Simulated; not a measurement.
**GeN+ (triplet): PBE, BLYP, r2SCAN, B97M-V, PBE0, B3LYP, wB97M-V, B2PLYP over vertical gaps between states, def2-QZVPP**

Aim: run GeN+ (triplet) with these functionals over vertical gaps between states, and hold them against the top wave-function level at the same points.

Computed with an electronic-structure code, Gaussian basis. Level: def2-QZVPP, all electrons in the functionals, frozen cores in the correlation of double hybrids and RPA.

Plan: PBE, BLYP, r2SCAN, B97M-V, PBE0, B3LYP, wB97M-V, B2PLYP, at charge 1, triplet; charge 1, singlet; charge 1, quintet.

6 further runs of the same task are left out: 6 set aside as unsound or not needed.

## 1. What is computed

The geometry is a PBE0/def2-TZVP stationary point (not a proven minimum). No spin-orbit coupling is included. The filled d shell of Ge may be among the frozen orbitals whatever the setting's name suggests; the logs give the count.

2 atoms, charge 1, spin multiplicity 3.

Atoms are counted from 1 here; the program's logs count them from 0.

Bond lengths: Ge1–N2 1.901 Å.

As a file:

```xyz
2
GeN
Ge    0.00000    0.00000    0.00000
N     0.00000    0.00000    1.90110
```

No dispersion term is added; B97M-V, wB97M-V hold VV10 nonlocal correlation. B3LYP takes the VWN-RPA correlation.

The geometry shown and the zero of energy belong to the point charge 1, triplet. The yardstick, RCCSD(T), and other wave-function levels (R restricted, U unrestricted, valence and pair active spaces) come from earlier runs.

## 2. PBE, charge 1, triplet

The input, in.yaml:

```yaml
crystal:
  periodic: [false, false, false]
  atoms:
    - {symbol: Ge, position_ang: [0.000000, 0.000000, 0.000000]}
    - {symbol: N, position_ang: [0.000000, 0.000000, 1.901100]}
basis:
  gaussian: {orbitals: "def2-QZVPP.json"}
total_charge: 1
magnetization: {spin_polarized: true, initial_magnetization: 2}
hamiltonian: {xc: {name: PBE}}
output: {orbitals: {seedname: orbitals}}
```

Started as:

```bash
> dft run in.yaml --threads 1 --pin off --events-out ev --progress --plain --max-ram 2393MiB
```

Standard output:

```text
Functional definition: PBE
  name "PBE"
  cite "Perdew, Burke & Ernzerhof, Phys. Rev. Lett. 77, 3865 (1996) doi:10.1103/PhysRevLett.77.3865"
  parent pbe
  parameter kappa = 0.804
  parameter beta = 0.06672455060314922
  exchange = pbe_x(kappa = kappa, mu = beta*pi^2/3)
  correlation = pbe_c(beta = beta)
672 factors; their error is unknown
mean field evaluation 1: about -57954.8659 eV, gradient 7.9e1 eV
mean field evaluation 2: about -57759.1109 eV, gradient 1.4e2 eV
mean field evaluation 4: about -57980.2853 eV, gradient 3.6e1 eV
mean field evaluation 8: about -57987.2062 eV, gradient 3.4e-1 eV
mean field evaluation 16: about -57987.1972 eV, gradient 3.8e-5 eV
mean field evaluation 32: about -57986.8864 eV, gradient 1.2e-3 eV
mean field evaluation 64: about -57987.1788 eV, gradient 1.9e0 eV
mean field -57987.19717149 eV, -2130.9901909181 hartree, gradient 7.0e-6 eV, S^2 2.004884; 5 other end points of the search recorded, 0 dependent functions left out
reference -57987.19720457 eV, -2130.9901921338 hartree; 20, 18 occupied and 126, 128 virtual orbitals, 672 factors
Total energy: -57987.19720457 eV, -2130.9901921338 hartree
```

Wall time 5.5 s (1 thread of Intel Xeon 6975P-C, shared host); peak memory 0.25 GiB.

From the report: ⟨S²⟩ of the determinant 2.005 (pure triplet: 2.00).

## 3. PBE, charge 1, singlet

in.yaml: that of step 2 with these lines changed.

```diff
@@ -8,3 +8,3 @@
 total_charge: 1
-magnetization: {spin_polarized: true, initial_magnetization: 2}
+magnetization: {spin_polarized: true, initial_magnetization: 0}
 hamiltonian: {xc: {name: PBE}}
```

Same command.

Standard output (excerpt; [...] marks lines left out):

```text
Functional definition: PBE
  name "PBE"
  cite "Perdew, Burke & Ernzerhof, Phys. Rev. Lett. 77, 3865 (1996) doi:10.1103/PhysRevLett.77.3865"
  parent pbe
[...]
672 factors; their error is unknown
[...]
mean field -57986.75558640 eV, -2130.9739629654 hartree, gradient 1.8e-6 eV, S^2 1.003437; 10 other end points of the search recorded, 0 dependent functions left out
reference -57986.75561880 eV, -2130.9739641563 hartree; 19, 19 occupied and 127, 127 virtual orbitals, 672 factors
Total energy: -57986.75561880 eV, -2130.9739641563 hartree
```

It took 15 s on 1 thread of Intel Xeon 6975P-C, shared host; peak memory 0.29 GiB.

From the report: ⟨S²⟩ of the determinant 1.003 (pure singlet: 0.00). The determinant is far from a pure spin state, so its energy mixes those of several spin states (harmless only where they are near-degenerate, as at dissociation).

From charge 1, triplet: +0.442 eV.

## 4. PBE, charge 1, quintet

in.yaml: that of step 3 with these lines changed.

```diff
@@ -8,3 +8,3 @@
 total_charge: 1
-magnetization: {spin_polarized: true, initial_magnetization: 0}
+magnetization: {spin_polarized: true, initial_magnetization: 4}
 hamiltonian: {xc: {name: PBE}}
```

Same command.

Standard output:

```text
Functional definition: PBE
  name "PBE"
  cite "Perdew, Burke & Ernzerhof, Phys. Rev. Lett. 77, 3865 (1996) doi:10.1103/PhysRevLett.77.3865"
  parent pbe
  parameter kappa = 0.804
  parameter beta = 0.06672455060314922
  exchange = pbe_x(kappa = kappa, mu = beta*pi^2/3)
  correlation = pbe_c(beta = beta)
672 factors; their error is unknown
mean field evaluation 1: about -57973.3958 eV, gradient 4.8e1 eV
mean field evaluation 2: about -57912.7971 eV, gradient 1.0e2 eV
mean field evaluation 4: about -57984.4091 eV, gradient 7.7e0 eV
mean field evaluation 8: about -57984.5779 eV, gradient 2.2e-2 eV
mean field evaluation 16: about -57984.5691 eV, gradient 1.1e-5 eV
mean field -57984.56906789 eV, -2130.8936098926 hartree, gradient 1.1e-5 eV, S^2 6.005018; 1 other end points of the search recorded, 0 dependent functions left out
reference -57984.56910672 eV, -2130.8936113192 hartree; 21, 17 occupied and 125, 129 virtual orbitals, 672 factors
Total energy: -57984.56910672 eV, -2130.8936113192 hartree
```

It took 2.2 s on 1 thread of Intel Xeon 6975P-C, shared host.

From the report: ⟨S²⟩ of the determinant 6.005 (pure quintet: 6.00).

From charge 1, triplet: +2.628 eV.

## 5. BLYP, charge 1, triplet

in.yaml: that of step 4 with these lines changed.

```diff
@@ -8,4 +8,3 @@
 total_charge: 1
-magnetization: {spin_polarized: true, initial_magnetization: 4}
-hamiltonian: {xc: {name: PBE}}
-output: {orbitals: {seedname: orbitals}}
+magnetization: {spin_polarized: true, initial_magnetization: 2}
+hamiltonian: {xc: {name: BLYP}}
```

Launched as before.

Standard output (excerpt; [...] marks lines left out):

```text
Functional definition: BLYP
  name "BLYP"
  cite "Becke, Phys. Rev. A 38, 3098 (1988) doi:10.1103/PhysRevA.38.3098"
  cite "Lee, Yang & Parr, Phys. Rev. B 37, 785 (1988) doi:10.1103/PhysRevB.37.785"
[...]
672 factors; their error is unknown
[...]
mean field -57999.25322636 eV, -2131.4332427629 hartree, gradient 5.3e-6 eV, S^2 2.004531; 5 other end points of the search recorded, 0 dependent functions left out
reference -57999.25347561 eV, -2131.4332519227 hartree; 20, 18 occupied and 126, 128 virtual orbitals, 672 factors
Total energy: -57999.25347561 eV, -2131.4332519227 hartree
```

Wall time 6 s (1 thread of Intel Xeon 6975P-C, shared host); peak memory 0.25 GiB.

From the report: ⟨S²⟩ of the determinant 2.005 (pure triplet: 2.00).

## 6. BLYP, charge 1, singlet

in.yaml: that of step 5 with these lines changed.

```diff
@@ -8,3 +8,3 @@
 total_charge: 1
-magnetization: {spin_polarized: true, initial_magnetization: 2}
+magnetization: {spin_polarized: true, initial_magnetization: 0}
 hamiltonian: {xc: {name: BLYP}}
```

The command is unchanged.

Standard output (excerpt; [...] marks lines left out):

```text
Functional definition: BLYP
  name "BLYP"
  cite "Becke, Phys. Rev. A 38, 3098 (1988) doi:10.1103/PhysRevA.38.3098"
  cite "Lee, Yang & Parr, Phys. Rev. B 37, 785 (1988) doi:10.1103/PhysRevB.37.785"
[...]
672 factors; their error is unknown
[...]
mean field -57998.86641822 eV, -2131.4190278259 hartree, gradient 5.6e-6 eV, S^2 1.002811; 12 other end points of the search recorded, 0 dependent functions left out
reference -57998.86666816 eV, -2131.4190370111 hartree; 19, 19 occupied and 127, 127 virtual orbitals, 672 factors
Total energy: -57998.86666816 eV, -2131.4190370111 hartree
```

Wall time 15 s (1 thread of Intel Xeon 6975P-C, shared host); peak memory 0.29 GiB.

From the report: ⟨S²⟩ of the determinant 1.003 (pure singlet: 0.00). The determinant is far from a pure spin state, so its energy mixes those of several spin states (harmless only where they are near-degenerate, as at dissociation).

From charge 1, triplet: +0.387 eV.

## 7. BLYP, charge 1, quintet

in.yaml: that of step 6 with these lines changed.

```diff
@@ -8,3 +8,3 @@
 total_charge: 1
-magnetization: {spin_polarized: true, initial_magnetization: 0}
+magnetization: {spin_polarized: true, initial_magnetization: 4}
 hamiltonian: {xc: {name: BLYP}}
```

Same command.

Standard output:

```text
Functional definition: BLYP
  name "BLYP"
  cite "Becke, Phys. Rev. A 38, 3098 (1988) doi:10.1103/PhysRevA.38.3098"
  cite "Lee, Yang & Parr, Phys. Rev. B 37, 785 (1988) doi:10.1103/PhysRevB.37.785"
  parameter beta = 0.0042
  parameter a = 0.04918
  parameter b = 0.132
  parameter c = 0.2533
  parameter d = 0.349
  exchange = b88_x(beta = beta)
  correlation = lyp_c(a = a, b = b, c = c, d = d)
672 factors; their error is unknown
mean field evaluation 1: about -57984.6383 eV, gradient 5.0e1 eV
mean field evaluation 2: about -57920.8067 eV, gradient 1.0e2 eV
mean field evaluation 4: about -57996.2839 eV, gradient 8.1e0 eV
mean field evaluation 8: about -57996.4916 eV, gradient 2.5e-2 eV
mean field evaluation 16: about -57996.4826 eV, gradient 6.7e-6 eV
mean field -57996.48260831 eV, -2131.3314244274 hartree, gradient 6.6e-6 eV, S^2 6.004853; 1 other end points of the search recorded, 0 dependent functions left out
reference -57996.48285765 eV, -2131.3314335906 hartree; 21, 17 occupied and 125, 129 virtual orbitals, 672 factors
Total energy: -57996.48285765 eV, -2131.3314335906 hartree
```

It took 2.2 s on 1 thread of Intel Xeon 6975P-C, shared host.

From the report: ⟨S²⟩ of the determinant 6.005 (pure quintet: 6.00).

From charge 1, triplet: +2.771 eV.

## 8. r2SCAN, charge 1, triplet

in.yaml: that of step 7 with these lines changed.

```diff
@@ -8,3 +8,3 @@
 total_charge: 1
-magnetization: {spin_polarized: true, initial_magnetization: 4}
-hamiltonian: {xc: {name: BLYP}}
+magnetization: {spin_polarized: true, initial_magnetization: 2}
+hamiltonian: {xc: {name: r2SCAN}}
```

Launched as before.

Standard output (excerpt; [...] marks lines left out):

```text
Functional definition: r2SCAN
  name "r2SCAN"
  cite "Furness, Kaplan, Ning, Perdew & Sun, J. Phys. Chem. Lett. 11, 8208 (2020) doi:10.1021/acs.jpclett.0c02405"
  cite "Furness, Kaplan, Ning, Perdew & Sun, J. Phys. Chem. Lett. 11, 9248 (2020) doi:10.1021/acs.jpclett.0c03077"
  parent r2scan
[...]
672 factors; their error is unknown
[...]
mean field -57996.09487093 eV, -2131.3171753417 hartree, gradient 3.4e-6 eV, S^2 2.008913; 5 other end points of the search recorded, 0 dependent functions left out
reference -57996.09488345 eV, -2131.3171758016 hartree; 20, 18 occupied and 126, 128 virtual orbitals, 672 factors
Total energy: -57996.09488345 eV, -2131.3171758016 hartree
```

Wall time 14 s (1 thread of Intel Xeon 6975P-C, shared host); peak memory 0.29 GiB.

From the report: ⟨S²⟩ of the determinant 2.009 (pure triplet: 2.00).

## 9. r2SCAN, charge 1, singlet

in.yaml: that of step 8 with these lines changed.

```diff
@@ -8,3 +8,3 @@
 total_charge: 1
-magnetization: {spin_polarized: true, initial_magnetization: 2}
+magnetization: {spin_polarized: true, initial_magnetization: 0}
 hamiltonian: {xc: {name: r2SCAN}}
```

The command is unchanged.

Standard output (excerpt; [...] marks lines left out):

```text
Functional definition: r2SCAN
  name "r2SCAN"
  cite "Furness, Kaplan, Ning, Perdew & Sun, J. Phys. Chem. Lett. 11, 8208 (2020) doi:10.1021/acs.jpclett.0c02405"
  cite "Furness, Kaplan, Ning, Perdew & Sun, J. Phys. Chem. Lett. 11, 9248 (2020) doi:10.1021/acs.jpclett.0c03077"
  parent r2scan
[...]
672 factors; their error is unknown
[...]
mean field -57995.73131253 eV, -2131.3038148168 hartree, gradient 1.3e-5 eV, S^2 1.007233; 11 other end points of the search recorded, 0 dependent functions left out
reference -57995.73132456 eV, -2131.3038152591 hartree; 19, 19 occupied and 127, 127 virtual orbitals, 672 factors
Total energy: -57995.73132456 eV, -2131.3038152591 hartree
```

It took 27 s on 1 thread of Intel Xeon 6975P-C, shared host; peak memory 0.33 GiB.

From the report: ⟨S²⟩ of the determinant 1.007 (pure singlet: 0.00). The determinant is far from a pure spin state, so its energy mixes those of several spin states (harmless only where they are near-degenerate, as at dissociation).

From charge 1, triplet: +0.364 eV.

## 10. r2SCAN, charge 1, quintet

in.yaml: that of step 9 with these lines changed.

```diff
@@ -8,3 +8,3 @@
 total_charge: 1
-magnetization: {spin_polarized: true, initial_magnetization: 0}
+magnetization: {spin_polarized: true, initial_magnetization: 4}
 hamiltonian: {xc: {name: r2SCAN}}
```

The command is unchanged.

Standard output:

```text
Functional definition: r2SCAN
  name "r2SCAN"
  cite "Furness, Kaplan, Ning, Perdew & Sun, J. Phys. Chem. Lett. 11, 8208 (2020) doi:10.1021/acs.jpclett.0c02405"
  cite "Furness, Kaplan, Ning, Perdew & Sun, J. Phys. Chem. Lett. 11, 9248 (2020) doi:10.1021/acs.jpclett.0c03077"
  parent r2scan
  parameter k0 = 0.174
  parameter k1 = 0.065
  parameter a1 = 4.9479
  exchange = r2scan_x(k0 = k0, k1 = k1, a1 = a1)
  correlation = r2scan_c
672 factors; their error is unknown
mean field evaluation 1: about -57984.8223 eV, gradient 4.2e1 eV
mean field evaluation 2: about -57939.3627 eV, gradient 8.6e1 eV
mean field evaluation 4: about -57993.6925 eV, gradient 7.2e0 eV
mean field evaluation 8: about -57993.7992 eV, gradient 6.4e-2 eV
mean field evaluation 16: about -57993.7897 eV, gradient 3.2e-5 eV
mean field -57993.78966098 eV, -2131.2324604387 hartree, gradient 3.6e-5 eV, S^2 6.011113; 1 other end points of the search recorded, 0 dependent functions left out
reference -57993.78967537 eV, -2131.2324609672 hartree; 21, 17 occupied and 125, 129 virtual orbitals, 672 factors
Total energy: -57993.78967537 eV, -2131.2324609672 hartree
```

It took 4 s on 1 thread of Intel Xeon 6975P-C, shared host.

From the report: ⟨S²⟩ of the determinant 6.011 (pure quintet: 6.00).

From charge 1, triplet: +2.305 eV.

## 11. B97M-V, charge 1, triplet

in.yaml: that of step 10 with these lines changed.

```diff
@@ -8,3 +8,3 @@
 total_charge: 1
-magnetization: {spin_polarized: true, initial_magnetization: 4}
-hamiltonian: {xc: {name: r2SCAN}}
+magnetization: {spin_polarized: true, initial_magnetization: 2}
+hamiltonian: {xc: {name: B97M-V}}
```

The command is unchanged.

Standard output (excerpt; [...] marks lines left out):

```text
Functional definition: B97M-V
  name "B97M-V"
  cite "Mardirossian & Head-Gordon, J. Chem. Phys. 142, 074111 (2015) doi:10.1063/1.4907719"
  cite "Becke, J. Chem. Phys. 107, 8554 (1997) doi:10.1063/1.475007"
  cite "Vydrov & Van Voorhis, J. Chem. Phys. 133, 244103 (2010) doi:10.1063/1.3521275"
  # Of w^i u^j: cxij and so on, Table III.
[...]
  gx(w, u) = cx00 + cx01*u + cx02*u^2 + (cx10 + cx11*u)*w
  gss(w, u) = css00 + css02*u^2 + css10*w + (css32*w^3 + css42*w^4)*u^2
  gos(w, u) = cos00 + cos01*u + cos03*u^3 + cos10*w + cos32*w^3*u^2
[...]
      + integral(e_c_pw_mod_opposite_spin*gos(b97_w_opposite, b97_u_opposite)) + vv10(b, c)
672 factors; their error is unknown
[...]
mean field -57986.34409258 eV, -2130.9588408466 hartree, gradient 1.0e-5 eV, S^2 2.009769; 5 other end points of the search recorded, 0 dependent functions left out
reference -57986.34414083 eV, -2130.9588426199 hartree; 20, 18 occupied and 126, 128 virtual orbitals, 672 factors
Total energy: -57986.34414083 eV, -2130.9588426199 hartree
```

Wall time 17 s (1 thread of Intel Xeon 6975P-C, shared host); peak memory 0.32 GiB.

From the report: ⟨S²⟩ of the determinant 2.010 (pure triplet: 2.00).

## 12. B97M-V, charge 1, singlet

in.yaml: that of step 11 with these lines changed.

```diff
@@ -8,3 +8,3 @@
 total_charge: 1
-magnetization: {spin_polarized: true, initial_magnetization: 2}
+magnetization: {spin_polarized: true, initial_magnetization: 0}
 hamiltonian: {xc: {name: B97M-V}}
```

The command is unchanged.

Standard output (excerpt; [...] marks lines left out):

```text
Functional definition: B97M-V
  name "B97M-V"
  cite "Mardirossian & Head-Gordon, J. Chem. Phys. 142, 074111 (2015) doi:10.1063/1.4907719"
  cite "Becke, J. Chem. Phys. 107, 8554 (1997) doi:10.1063/1.475007"
  cite "Vydrov & Van Voorhis, J. Chem. Phys. 133, 244103 (2010) doi:10.1063/1.3521275"
  # Of w^i u^j: cxij and so on, Table III.
[...]
  gx(w, u) = cx00 + cx01*u + cx02*u^2 + (cx10 + cx11*u)*w
  gss(w, u) = css00 + css02*u^2 + css10*w + (css32*w^3 + css42*w^4)*u^2
  gos(w, u) = cos00 + cos01*u + cos03*u^3 + cos10*w + cos32*w^3*u^2
[...]
      + integral(e_c_pw_mod_opposite_spin*gos(b97_w_opposite, b97_u_opposite)) + vv10(b, c)
672 factors; their error is unknown
[...]
mean field -57985.83846068 eV, -2130.9402592170 hartree, gradient 1.3e-5 eV, S^2 1.004672; 12 other end points of the search recorded, 0 dependent functions left out
reference -57985.83850822 eV, -2130.9402609639 hartree; 19, 19 occupied and 127, 127 virtual orbitals, 672 factors
Total energy: -57985.83850822 eV, -2130.9402609639 hartree
```

It took 40 s on 1 thread of Intel Xeon 6975P-C, shared host; peak memory 0.37 GiB.

From the report: ⟨S²⟩ of the determinant 1.005 (pure singlet: 0.00). The determinant is far from a pure spin state, so its energy mixes those of several spin states (harmless only where they are near-degenerate, as at dissociation).

From charge 1, triplet: +0.506 eV.

## 13. B97M-V, charge 1, quintet

in.yaml: that of step 12 with these lines changed.

```diff
@@ -8,3 +8,3 @@
 total_charge: 1
-magnetization: {spin_polarized: true, initial_magnetization: 0}
+magnetization: {spin_polarized: true, initial_magnetization: 4}
 hamiltonian: {xc: {name: B97M-V}}
```

The command is unchanged.

Standard output (excerpt; [...] marks lines left out):

```text
Functional definition: B97M-V
  name "B97M-V"
  cite "Mardirossian & Head-Gordon, J. Chem. Phys. 142, 074111 (2015) doi:10.1063/1.4907719"
  cite "Becke, J. Chem. Phys. 107, 8554 (1997) doi:10.1063/1.475007"
  cite "Vydrov & Van Voorhis, J. Chem. Phys. 133, 244103 (2010) doi:10.1063/1.3521275"
  # Of w^i u^j: cxij and so on, Table III.
[...]
  gx(w, u) = cx00 + cx01*u + cx02*u^2 + (cx10 + cx11*u)*w
  gss(w, u) = css00 + css02*u^2 + css10*w + (css32*w^3 + css42*w^4)*u^2
  gos(w, u) = cos00 + cos01*u + cos03*u^3 + cos10*w + cos32*w^3*u^2
[...]
      + integral(e_c_pw_mod_opposite_spin*gos(b97_w_opposite, b97_u_opposite)) + vv10(b, c)
672 factors; their error is unknown
[...]
mean field -57983.89093398 eV, -2130.8686889310 hartree, gradient 4.7e-5 eV, S^2 6.009086; 1 other end points of the search recorded, 0 dependent functions left out
reference -57983.89098796 eV, -2130.8686909145 hartree; 21, 17 occupied and 125, 129 virtual orbitals, 672 factors
Total energy: -57983.89098796 eV, -2130.8686909145 hartree
```

It took 6 s on 1 thread of Intel Xeon 6975P-C, shared host; peak memory 0.29 GiB.

From the report: ⟨S²⟩ of the determinant 6.009 (pure quintet: 6.00).

From charge 1, triplet: +2.453 eV.

## 14. PBE0, charge 1, triplet

in.yaml: that of step 13 with these lines changed.

```diff
@@ -8,3 +8,4 @@
 total_charge: 1
-magnetization: {spin_polarized: true, initial_magnetization: 4}
-hamiltonian: {xc: {name: B97M-V}}
+magnetization: {spin_polarized: true, initial_magnetization: 2}
+hamiltonian: {xc: {name: PBE0}}
+output: {orbitals: {seedname: orbitals}}
```

The command is unchanged.

Standard output:

```text
Functional definition: PBE0
  name "PBE0"
  cite "Adamo & Barone, J. Chem. Phys. 110, 6158 (1999) doi:10.1063/1.478522"
  cite "Perdew, Burke & Ernzerhof, Phys. Rev. Lett. 77, 3865 (1996) doi:10.1103/PhysRevLett.77.3865"
  parent pbe
  parameter a = 0.25
  parameter kappa = 0.804
  parameter beta = 0.06672455060314922
  exchange = (1 - a)*pbe_x(kappa = kappa, mu = beta*pi^2/3) + a*exact_x
  correlation = pbe_c(beta = beta)
719 factors; their error is unknown
mean field evaluation 1: about -57963.7821 eV, gradient 6.7e1 eV
mean field evaluation 2: about -57842.5854 eV, gradient 1.2e2 eV
mean field evaluation 4: about -57987.3584 eV, gradient 1.1e1 eV
mean field evaluation 8: about -57987.8223 eV, gradient 2.4e-1 eV
mean field evaluation 16: about -57987.9725 eV, gradient 2.0e-3 eV
mean field evaluation 32: about -57988.4581 eV, gradient 1.6e-3 eV
mean field -57988.45811101 eV, -2131.0365295911 hartree, gradient 1.7e-5 eV, S^2 2.006383; 2 other end points of the search recorded, 0 dependent functions left out
reference -57988.45813531 eV, -2131.0365304840 hartree; 20, 18 occupied and 126, 128 virtual orbitals, 719 factors
Total energy: -57988.45813531 eV, -2131.0365304840 hartree
```

Run time: 6.5 s. Hardware: 1 thread of Intel Xeon 6975P-C, shared host; peak memory 0.31 GiB.

From the report: ⟨S²⟩ of the determinant 2.006 (pure triplet: 2.00).

## 15. PBE0, charge 1, singlet

in.yaml: that of step 14 with these lines changed.

```diff
@@ -8,3 +8,3 @@
 total_charge: 1
-magnetization: {spin_polarized: true, initial_magnetization: 2}
+magnetization: {spin_polarized: true, initial_magnetization: 0}
 hamiltonian: {xc: {name: PBE0}}
```

The command is unchanged.

Standard output (excerpt; [...] marks lines left out):

```text
Functional definition: PBE0
  name "PBE0"
  cite "Adamo & Barone, J. Chem. Phys. 110, 6158 (1999) doi:10.1063/1.478522"
  cite "Perdew, Burke & Ernzerhof, Phys. Rev. Lett. 77, 3865 (1996) doi:10.1103/PhysRevLett.77.3865"
  parent pbe
[...]
719 factors; their error is unknown
[...]
mean field -57987.97779572 eV, -2131.0188783296 hartree, gradient 4.9e-6 eV, S^2 1.004609; 12 other end points of the search recorded, 0 dependent functions left out
reference -57987.97781957 eV, -2131.0188792062 hartree; 19, 19 occupied and 127, 127 virtual orbitals, 719 factors
Total energy: -57987.97781957 eV, -2131.0188792062 hartree
```

Run time: 26 s. Hardware: 1 thread of Intel Xeon 6975P-C, shared host; peak memory 0.38 GiB.

From the report: ⟨S²⟩ of the determinant 1.005 (pure singlet: 0.00). The determinant is far from a pure spin state, so its energy mixes those of several spin states (harmless only where they are near-degenerate, as at dissociation).

From charge 1, triplet: +0.480 eV.

(Continued in part 2 of 2.)
